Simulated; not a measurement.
**TiAu: single points about a listed cell**

A set of self-consistent runs on TiAu under moves of single atoms, further strains and shifts, swapped elements, distortions that keep the symmetry, to map its energy surface near the listed cell.

Computed with an electronic-structure code (DFT PBE, scalar-relativistic, plane waves, PAW, unless a step's input says otherwise).

1 further run of the same task is left out (set aside as unsound or not needed).

**1. The starting structure**

It takes space group Pm-3m (No. 221, cubic). Conventional cell: a = 3.254 Å, b = 3.254 Å, c = 3.254 Å, α = 90.00°, β = 90.00°, γ = 90.00°. Ti (site symmetry m-3m) is surrounded by 8 Au at 2.82 Å. Around Au (site symmetry m-3m) lie 8 Ti at 2.82 Å.

Coordinates:

```
Ti Au
1.0
     3.25400    0.00000    0.00000
     0.00000    3.25400    0.00000
     0.00000    0.00000    3.25400
Ti Au
1 1
Cartesian
  1.6270 1.6270 1.6270
  0.0000 0.0000 0.0000
```

The structure comes from the Crystallography Open Database.

**2. A distortion that keeps the symmetry**

The change: strain xx, yy, zz, yz, xz, xy = +1.8, +1.8, +1.8, +0.0, +0.0, +0.0 %.

File input.yaml:

```yaml
crystal:
  lattice:
    - [3.31296248, 0.0, 0.0]
    - [0.0, 3.31296248, 0.0]
    - [0.0, 0.0, 3.31296248]
  atoms:
    - { symbol: Ti, position: [0.5, 0.5, 0.5] }
    - { symbol: Au, position: [0.0, 0.0, 0.0] }
basis:
  ecutwfc: 420
kpoints:
  mp_grid: { grid: [14, 14, 14] }
hamiltonian:
  xc: pbe
scf:
  occupations: { method: gaussian, width: 0.1 }
output:
  forces: true
  stress: true
  eigenvalues: true
  populations: true
```

On the command line:

```bash
dft run input.yaml --threads 1 --pin off --max-ram 1331MiB --backend cpu --events-out ev --progress --plain --runs-dir out
```

What it wrote, shortened:

```text
Warning: RAYON_NUM_THREADS=1 ignored (pool sized by the plan → 1); use --threads N
[...]
Pseudopotentials: kind: paw
Pseudopotential: Ti, paw, valence charge 12, recommended cutoff 420 eV (normal), Ti.paw
Pseudopotential: Au, paw, valence charge 19, recommended cutoff 420 eV (normal), Au.paw
Functional definition: PBE
[...]
Crystal: 2 atoms, lattice volume = 36.362 Å³
Basis set: ecut = 420 eV, 739 PW (Γ), exchange–correlation on 48×48×48 points (8 copies of the dense FFT grid, shifted against one another)
Bands: 20, of which v1, the nominal top of the filled ones, is band 16 counted from 1 (15 counted from 0)
Symmetry: 48 space group operations
Space group: Pm-3m (ITA 221), of the structure as read, at distance tolerance 3.3e-5 Å
k-points: 120 of 2744
[...]
SCF iter   1: F=—  HF=-15649.603928 eV  |F-HF|=—  |Δ(HF+E_count)|=         —  Δρ=4.53e-3  dr2=1.99e-3  ethr=1.77e-3  ⟨swp⟩=4.2  Hψ=8941  notcnv=0
[...]
SCF iter   6: F=-15649.605290 eV  HF=-15649.605290 eV  |F-HF|=2.35e-10  |Δ(HF+E_count)|=   2.13e-9  Δρ=1.70e-6  dr2=4.17e-10  ethr=2.28e-11  ⟨swp⟩=1.7  Hψ=7479  notcnv=0
[...]
SCF converged after 6 iterations
Free energy (F): -15649.605290 eV
[...]
E sigma→0 (E₀):  -15649.595225 eV
Entropy (-TS):   -0.020130 eV (-10.065 meV/atom)
Fermi energy:    16.232600 eV
[...]
--- Forces (eV/Å), atoms counted from 1 ---
  atom   1  Ti     0.00000000     0.00000000    -0.00000000
  atom   2  Au    -0.00000000     0.00000000    -0.00000000
[...]
--- Stress (GPa, compression-positive) ---
       -5.739011       0.000000       0.000000
        0.000000      -5.739011       0.000000
        0.000000      -0.000000      -5.739011
  P = ⅓ Tr σ = -5.7390 GPa (-57.390 kbar)
--- Band table (eV; the first three rows and the last of 120) ---
  k-point 0: bands = ["-89.8248", "-41.3320", "-41.2178", "-41.2178", "-41.2178", "-17.5140", "-17.5140", "-17.5140", "7.9235", "10.3615", "10.3615", "12.0498", "12.0498", "12.0498", "16.4637", "16.4637", "18.0114", "18.0114", "18.0114", "22.7211"]
[...]
--- Löwdin populations: 2 sites ---
  site symbol       q [e]
     0     Ti     11.8117
     1     Au     18.7616
  spilling = 0.013766 (of n_electrons = 31.000000)
```

Run time: 2.8 s. Hardware: 1 thread of an x86-64 CPU, shared host; peak memory 0.41 GiB.

Per atom:

```
atom  Löwdin electrons
 Ti1             11.81
 Au2             18.76
```

The Löwdin counts miss 0.43 of the 31 electrons, which the atomic orbitals do not span, so they are no charges.

**3. Variant: preconditioner kerker**

input.yaml: that of step 2 with these lines changed.

```diff
@@ -16,6 +16,6 @@
   occupations: { method: gaussian, width: 0.1 }
+  mixing: { preconditioner: kerker }
 output:
   forces: true
+  eigenvalues: true
   stress: true
-  eigenvalues: true
-  populations: true
```

On the command line:

```bash
dft run input.yaml --threads 1 --pin off --max-ram 1331MiB --backend cpu --events-out ev --progress --plain --runs-dir out
```

What it wrote, shortened:

```text
Warning: RAYON_NUM_THREADS=1 ignored (pool sized by the plan → 1); use --threads N
[...]
[... 4 set-up lines as earlier in the session ...]
[...]
Crystal: 2 atoms, lattice volume = 36.362 Å³
Basis set: ecut = 420 eV, 739 PW (Γ), exchange–correlation on 48×48×48 points (8 copies of the dense FFT grid, shifted against one another)
Bands: 20, of which v1, the nominal top of the filled ones, is band 16 counted from 1 (15 counted from 0)
[... 2 set-up lines as earlier in the session ...]
k-points: 120 of 2744
[...]
SCF iter   1: F=—  HF=-15649.603928 eV  |F-HF|=—  |Δ(HF+E_count)|=         —  Δρ=4.53e-3  dr2=1.99e-3  ethr=1.77e-3  ⟨swp⟩=4.2  Hψ=8941  notcnv=0
[...]
SCF iter   6: F=-15649.605290 eV  HF=-15649.605290 eV  |F-HF|=5.36e-9  |Δ(HF+E_count)|=   1.50e-7  Δρ=9.06e-6  dr2=2.43e-8  ethr=3.23e-10  ⟨swp⟩=4.4  Hψ=7889  notcnv=0
[...]
SCF converged after 6 iterations
Free energy (F): -15649.605290 eV
[...]
E sigma→0 (E₀):  -15649.595225 eV
Entropy (-TS):   -0.020130 eV (-10.065 meV/atom)
Fermi energy:    16.232648 eV
[...]
--- Forces (eV/Å), atoms counted from 1 ---
  atom   1  Ti     0.00000000    -0.00000000     0.00000000
  atom   2  Au    -0.00000000     0.00000000     0.00000000
[...]
--- Stress (GPa, compression-positive) ---
       -5.739030       0.000000       0.000000
       -0.000000      -5.739030       0.000000
        0.000000      -0.000000      -5.739030
  P = ⅓ Tr σ = -5.7390 GPa (-57.390 kbar)
--- Band table (eV; the first three rows and the last of 120) ---
  k-point 0: bands = ["-89.8246", "-41.3319", "-41.2176", "-41.2176", "-41.2176", "-17.5139", "-17.5139", "-17.5139", "7.9235", "10.3616", "10.3616", "12.0499", "12.0499", "12.0499", "16.4637", "16.4637", "18.0115", "18.0115", "18.0115", "22.7211"]
[...]
```

Wall time 2.2 s (1 thread of an x86-64 CPU, shared host); peak memory 0.42 GiB.

```
    run     ending  energy change  pressure (GPa)  gap (eV)  force (eV/Å)  cycles   time
 step 2  converged              0            -5.7      0.00          0.00       6  2.8 s
variant  converged   0.0 meV/atom            -5.7      0.00          0.00       6  2.2 s
```

Energy and cycle count are those of the reference, so the change (mixing) left the result and the number of cycles as they were.

**4. One element swapped, cell strained: Au → Os, first probe**

What differs from the listed cell: Os takes all sites of Au, and lengths are scaled by 1.016 as a first guess of the size; strain xx, yy, zz, yz, xz, xy = +4.4, +4.4, +4.4, +0.0, +0.0, +0.0 %.

File input.yaml:

```yaml
crystal:
  lattice:
    - [3.4511741072, 0.0, 0.0]
    - [0.0, 3.4511741072, 0.0]
    - [0.0, 0.0, 3.4511741072]
  atoms:
    - { symbol: Ti, position: [0.5, 0.5, 0.5] }
    - { symbol: Os, position: [0.0, 0.0, 0.0] }
basis:
  ecutwfc: 420
kpoints:
  mp_grid: { grid: [6, 6, 6] }
hamiltonian:
  xc: pbe
scf:
  occupations: { method: gaussian, width: 0.1 }
output:
  forces: true
  stress: true
  eigenvalues: true
```

On the command line:

```bash
dft run input.yaml --threads 1 --pin off --max-ram 1331MiB --backend cpu --events-out ev --progress --plain --runs-dir out
```

What it wrote, shortened:

```text
[...]
SCF converged after 6 iterations
Free energy (F): -13883.723994 eV
[...]
E sigma→0 (E₀):  -13883.723073 eV
Entropy (-TS):   -0.001841 eV (-0.921 meV/atom)
Fermi energy:    13.549087 eV
[...]
--- Forces (eV/Å), atoms counted from 1 ---
  atom   1  Ti     0.00000000    -0.00000000     0.00000000
  atom   2  Os    -0.00000000     0.00000000     0.00000000
[...]
--- Stress (GPa, compression-positive) ---
      -38.797617      -0.000000       0.000000
        0.000000     -38.797617      -0.000000
        0.000000       0.000000     -38.797617
  P = ⅓ Tr σ = -38.7976 GPa (-387.976 kbar)
--- Band table (eV; the first three rows and the last of 20) ---
  k-point 0: bands = ["-72.4003", "-44.3187", "-31.7386", "-31.7386", "-31.7386", "-20.4623", "-20.4623", "-20.4623", "6.5564", "10.1197", "10.1197", "12.4569", "12.4569", "12.4569", "14.5544", "14.5544", "15.5678", "15.5678"]
[...]
```

Run time: 0.72 s. Hardware: 1 thread of an x86-64 CPU, shared host; peak memory 0.35 GiB.

**5. Substitution of an element, cell strained: Au → Os**

input.yaml: that of step 4 with these lines changed.

```diff
@@ -11,3 +11,3 @@
 kpoints:
-  mp_grid: { grid: [6, 6, 6] }
+  mp_grid: { grid: [12, 12, 12] }
 hamiltonian:
```

On the command line:

```bash
dft run input.yaml --threads 1 --pin off --max-ram 1331MiB --backend cpu --events-out ev --progress --plain --runs-dir out
```

What it wrote, shortened:

```text
Warning: RAYON_NUM_THREADS=1 ignored (pool sized by the plan → 1); use --threads N
[...]
[... 2 set-up lines as earlier in the session ...]
Pseudopotential: Os, paw, valence charge 16, recommended cutoff 420 eV (normal), Os.paw
[... 1 set-up line as earlier in the session ...]
[...]
Crystal: 2 atoms, lattice volume = 41.106 Å³
Basis set: ecut = 420 eV, 799 PW (Γ), exchange–correlation on 48×48×48 points (8 copies of the dense FFT grid, shifted against one another)
Bands: 18, of which v1, the nominal top of the filled ones, is band 14 counted from 1 (13 counted from 0)
[... 1 set-up line as earlier in the session ...]
Space group: Pm-3m (ITA 221), of the structure as read, at distance tolerance 3.5e-5 Å
k-points: 84 of 1728
[...]
SCF iter   1: F=—  HF=-13883.744850 eV  |F-HF|=—  |Δ(HF+E_count)|=         —  Δρ=6.91e-3  dr2=3.32e-2  ethr=1.77e-3  ⟨swp⟩=3.5  Hψ=5645  notcnv=0
[...]
SCF iter   6: F=-13883.742347 eV  HF=-13883.742347 eV  |F-HF|=4.34e-9  |Δ(HF+E_count)|=   8.12e-8  Δρ=3.74e-6  dr2=6.77e-9  ethr=3.57e-10  ⟨swp⟩=4.9  Hψ=5738  notcnv=0
[...]
SCF converged after 6 iterations
Free energy (F): -13883.742347 eV
[...]
E sigma→0 (E₀):  -13883.741235 eV
Entropy (-TS):   -0.002224 eV (-1.112 meV/atom)
Fermi energy:    13.428730 eV
[...]
--- Forces (eV/Å), atoms counted from 1 ---
  atom   1  Ti    -0.00000000    -0.00000000    -0.00000000
  atom   2  Os    -0.00000000     0.00000000     0.00000000
[...]
--- Stress (GPa, compression-positive) ---
      -38.759063      -0.000000       0.000000
        0.000000     -38.759063       0.000000
        0.000000       0.000000     -38.759063
  P = ⅓ Tr σ = -38.7591 GPa (-387.591 kbar)
--- Band table (eV; the first three rows and the last of 84) ---
  k-point 0: bands = ["-72.3635", "-44.3343", "-31.7042", "-31.7042", "-31.7042", "-20.4776", "-20.4776", "-20.4776", "6.5591", "10.1316", "10.1316", "12.4704", "12.4704", "12.4704", "14.5523", "14.5523", "15.5641", "15.5641"]
[...]
```

It took 1.6 s on 1 thread of an x86-64 CPU, shared host; peak memory 0.4 GiB.

**6. A run with other settings**

input.yaml: that of step 5 with these lines changed.

```diff
@@ -15,6 +15,7 @@
 scf:
-  occupations: { method: gaussian, width: 0.1 }
+  occupations: { method: fixed }
+  max_iter: 50
 output:
   forces: true
+  eigenvalues: true
   stress: true
-  eigenvalues: true
```

On the command line:

```bash
dft run input.yaml --threads 1 --pin off --max-ram 1331MiB --backend cpu --events-out ev --progress --plain --runs-dir out
```

What it wrote, shortened:

```text
Warning: RAYON_NUM_THREADS=1 ignored (pool sized by the plan → 1); use --threads N
[...]
[... 4 set-up lines as earlier in the session ...]
[...]
Crystal: 2 atoms, lattice volume = 41.106 Å³
Basis set: ecut = 420 eV, 799 PW (Γ), exchange–correlation on 48×48×48 points (8 copies of the dense FFT grid, shifted against one another)
Bands: 18, of which v1, the nominal top of the filled ones, is band 14 counted from 1 (13 counted from 0)
[... 2 set-up lines as earlier in the session ...]
k-points: 84 of 1728
[...]
SCF iter   1: F=—  HF=-13883.730523 eV  |F-HF|=—  |Δ(HF+E_count)|=         —  Δρ=8.60e-3  dr2=5.07e-2  ethr=1.77e-3  ⟨swp⟩=3.4  Hψ=5286  notcnv=0  defer=131
[...]
SCF iter   8: F=-13883.725441 eV  HF=-13883.725441 eV  |F-HF|=5.92e-9  |Δ(HF+E_count)|=   3.51e-7  Δρ=6.53e-6  dr2=1.42e-8  ethr=3.57e-10  ⟨swp⟩=3.8  Hψ=6293  notcnv=0
[...]
SCF converged after 8 iterations
Free energy (F): -13883.725441 eV
[...]
E sigma→0 (E₀):  -13883.725441 eV
Fermi energy:    13.886136 eV
[...]
--- Forces (eV/Å), atoms counted from 1 ---
  atom   1  Ti     0.00000000    -0.00000000    -0.00000000
  atom   2  Os    -0.00000000     0.00000000     0.00000000
[...]
--- Stress (GPa, compression-positive) ---
      -38.680946       0.000000       0.000000
       -0.000000     -38.680946       0.000000
        0.000000       0.000000     -38.680946
  P = ⅓ Tr σ = -38.6809 GPa (-386.809 kbar)
--- Band table (eV; the first three rows and the last of 84) ---
  k-point 0: bands = ["-72.3948", "-44.3842", "-31.7322", "-31.7322", "-31.7322", "-20.5244", "-20.5244", "-20.5244", "6.5576", "10.1205", "10.1205", "12.4501", "12.4501", "12.4501", "14.5236", "14.5236", "15.5281", "15.5281"]
[...]
```

Wall time 2.2 s (1 thread of an x86-64 CPU, shared host); peak memory 0.4 GiB.

**7. A look at that input**

This run ends as converged, with warnings (band overlap at count, metallic iterate). That alone doesn't make the input a sound one.

In the input, scf.occupations.method is fixed; scf.occupations.width is missing. The risk: fixed occupations where they can't hold. The run converged, but that does not make its result sound.

The way back: set scf.occupations.method to gaussian and scf.occupations.width to 0.1.

```
    run     ending        energy change  pressure (GPa)  gap (eV)  force (eV/Å)  cycles   time
 step 5  converged                    0           -38.8      0.00          0.00       6  1.6 s
altered  converged  +7.9 meV/atom (σ→0)           -38.7      0.00          0.00       8  2.2 s
```

Changing the smearing moves the energy by +7.9 meV/atom (σ→0 values). Cost: 8 SCF cycles against 6.

**8. A change within the space group**

The change: strain xx, yy, zz, yz, xz, xy = +2.2, +2.2, +2.2, +0.0, +0.0, +0.0 %.

File input.yaml:

```yaml
crystal:
  lattice:
    - [3.3252626, 0.0, 0.0]
    - [0.0, 3.3252626, 0.0]
    - [0.0, 0.0, 3.3252626]
  atoms:
    - { symbol: Ti, position: [0.5, 0.5, 0.5] }
    - { symbol: Au, position: [0.0, 0.0, 0.0] }
basis:
  ecutwfc: 420
kpoints:
  mp_grid: { grid: [14, 14, 14] }
hamiltonian:
  xc: pbe
scf:
  occupations: { method: gaussian, width: 0.1 }
output:
  forces: true
  stress: true
  eigenvalues: true
  populations: true
```

On the command line:

```bash
dft run input.yaml --threads 1 --pin off --max-ram 1331MiB --backend cpu --events-out ev --progress --plain --runs-dir out
```

What it wrote, shortened:

```text
Warning: RAYON_NUM_THREADS=1 ignored (pool sized by the plan → 1); use --threads N
[...]
[... 4 set-up lines as earlier in the session ...]
[...]
Crystal: 2 atoms, lattice volume = 36.769 Å³
Basis set: ecut = 420 eV, 739 PW (Γ), exchange–correlation on 48×48×48 points (8 copies of the dense FFT grid, shifted against one another)
Bands: 20, of which v1, the nominal top of the filled ones, is band 16 counted from 1 (15 counted from 0)
[... 2 set-up lines as earlier in the session ...]
k-points: 120 of 2744
[...]
SCF iter   1: F=—  HF=-15649.587771 eV  |F-HF|=—  |Δ(HF+E_count)|=         —  Δρ=4.54e-3  dr2=2.06e-3  ethr=1.77e-3  ⟨swp⟩=4.2  Hψ=8918  notcnv=0
[...]
SCF converged after 6 iterations
Free energy (F): -15649.589159 eV
[...]
E sigma→0 (E₀):  -15649.578903 eV
Entropy (-TS):   -0.020512 eV (-10.256 meV/atom)
Fermi energy:    16.006156 eV
[...]
--- Forces (eV/Å), atoms counted from 1 ---
  atom   1  Ti     0.00000000     0.00000000     0.00000000
  atom   2  Au    -0.00000000     0.00000000     0.00000000
[...]
--- Stress (GPa, compression-positive) ---
       -6.958151       0.000000       0.000000
        0.000000      -6.958151      -0.000000
        0.000000       0.000000      -6.958151
  P = ⅓ Tr σ = -6.9582 GPa (-69.582 kbar)
--- Band table (eV; the first three rows and the last of 120) ---
  k-point 0: bands = ["-90.0158", "-41.5771", "-41.4086", "-41.4086", "-41.4086", "-17.7588", "-17.7588", "-17.7588", "7.7694", "10.2052", "10.2052", "11.8579", "11.8579", "11.8579", "16.2306", "16.2306", "17.7545", "17.7545", "17.7545", "22.4493"]
[...]
--- Löwdin populations: 2 sites ---
  site symbol       q [e]
     0     Ti     11.8046
     1     Au     18.7687
  spilling = 0.013763 (of n_electrons = 31.000000)
```

Wall time 2.8 s (1 thread of an x86-64 CPU, shared host); peak memory 0.42 GiB.

By site:

```
atom  Löwdin electrons
 Ti1             11.80
 Au2             18.77
```

The Löwdin counts miss 0.43 of the 31 electrons, which the atomic orbitals do not span, so they are no charges.

**9. A single atom displaced**

The change: atom 1 (Ti) moved by 0.09 Å.

File input.yaml:

```yaml
crystal:
  lattice:
    - [3.254, 0.0, 0.0]
    - [0.0, 3.254, 0.0]
    - [0.0, 0.0, 3.254]
  atoms:
    - { symbol: Ti, position: [0.4948094653, 0.4910540873, 0.5256515058] }
    - { symbol: Au, position: [0.0, 0.0, 0.0] }
basis:
  ecutwfc: 420
kpoints:
  mp_grid: { grid: [12, 12, 12] }
hamiltonian:
  xc: pbe
scf:
  occupations: { method: gaussian, width: 0.1 }
output:
  forces: true
  stress: true
  eigenvalues: true
  populations: true
```

On the command line:

```bash
dft run input.yaml --threads 1 --pin off --max-ram 1331MiB --backend cpu --events-out ev --progress --plain --runs-dir out
```

What it wrote, shortened:

```text
Warning: RAYON_NUM_THREADS=1 ignored (pool sized by the plan → 1); use --threads N
[...]
[... 4 set-up lines as earlier in the session ...]
[...]
Crystal: 2 atoms, lattice volume = 34.455 Å³
Basis set: ecut = 420 eV, 691 PW (Γ), exchange–correlation on 48×48×48 points (8 copies of the dense FFT grid, shifted against one another)
Bands: 20, of which v1, the nominal top of the filled ones, is band 16 counted from 1 (15 counted from 0)
Symmetry: 1 space group operations
Space group: P1 (ITA 1), of the structure as read, at distance tolerance 3.3e-5 Å
k-points: 868 of 1728 (time reversal used)
[...]
SCF converged after 6 iterations
Free energy (F): -15649.623063 eV
[...]
E sigma→0 (E₀):  -15649.612692 eV
Entropy (-TS):   -0.020741 eV (-10.370 meV/atom)
Fermi energy:    17.382821 eV
[...]
--- Forces (eV/Å), atoms counted from 1 ---
  atom   1  Ti     0.05005047     0.08586547    -0.23448040
  atom   2  Au    -0.05007561    -0.08590947     0.23464756
[...]
--- Stress (GPa, compression-positive) ---
        1.542235       0.025916      -0.072511
        0.025916       1.533078      -0.124653
       -0.072511      -0.124653       1.450817
  P = ⅓ Tr σ = 1.5087 GPa (15.087 kbar)
--- Band table (eV; the first three rows and the last of 868) ---
  k-point 0: bands = ["-88.8831", "-40.2805", "-40.2789", "-40.2748", "-40.0905", "-16.2813", "-16.2800", "-16.2702", "8.7016", "11.1196", "11.1372", "12.9827", "13.0038", "13.0040", "17.6046", "17.6375", "19.2934", "19.2946", "19.3097", "24.0902"]
[...]
--- Löwdin populations: 2 sites ---
  site symbol       q [e]
     0     Ti     11.8491
     1     Au     18.7222
  spilling = 0.013830 (of n_electrons = 31.000000)
```

Run time: 27 s. Hardware: 1 thread of an x86-64 CPU, shared host; peak memory 0.88 GiB.

By site:

```
atom  Löwdin electrons
 Ti1             11.85
 Au2             18.72
```

The Löwdin counts miss 0.43 of the 31 electrons, which the atomic orbitals do not span, so they are no charges.

**10. Results**

| step | case | energy (meV/atom) | pressure (GPa) | largest force (eV/Å) | gap on the mesh (eV) |
| --- | --- | --- | --- | --- | --- |
| 2 | a distortion that keeps the symmetry | +0.0 | -5.7 | 0.00 | 0.00 |
| 5 | substitution of an element, cell strained: Au → Os | n/a | -38.8 | 0.00 | 0.00 |
| 8 | a change within the space group | +8.2 | -7.0 | 0.00 | 0.00 |
| 9 | a single atom displaced | -8.7* | 1.5 | 0.25 | 0.00 |

Energies are counted from step 2, with the smearing taken to zero; a star marks another k mesh, which can shift energies by itself, so starred rows don't rank against the others. Other atoms or functionals have another zero of energy (n/a). A gap of 0.00 means none on the mesh at this level.

What this shows: Among the distorted cells of the listed formula and level the largest force, 0.25 eV/Å, comes in step 9, shared by 2 atoms. The distorted cells of the listed formula and level show no gap on the mesh. The runs treat Au, Os without spin-orbit coupling.
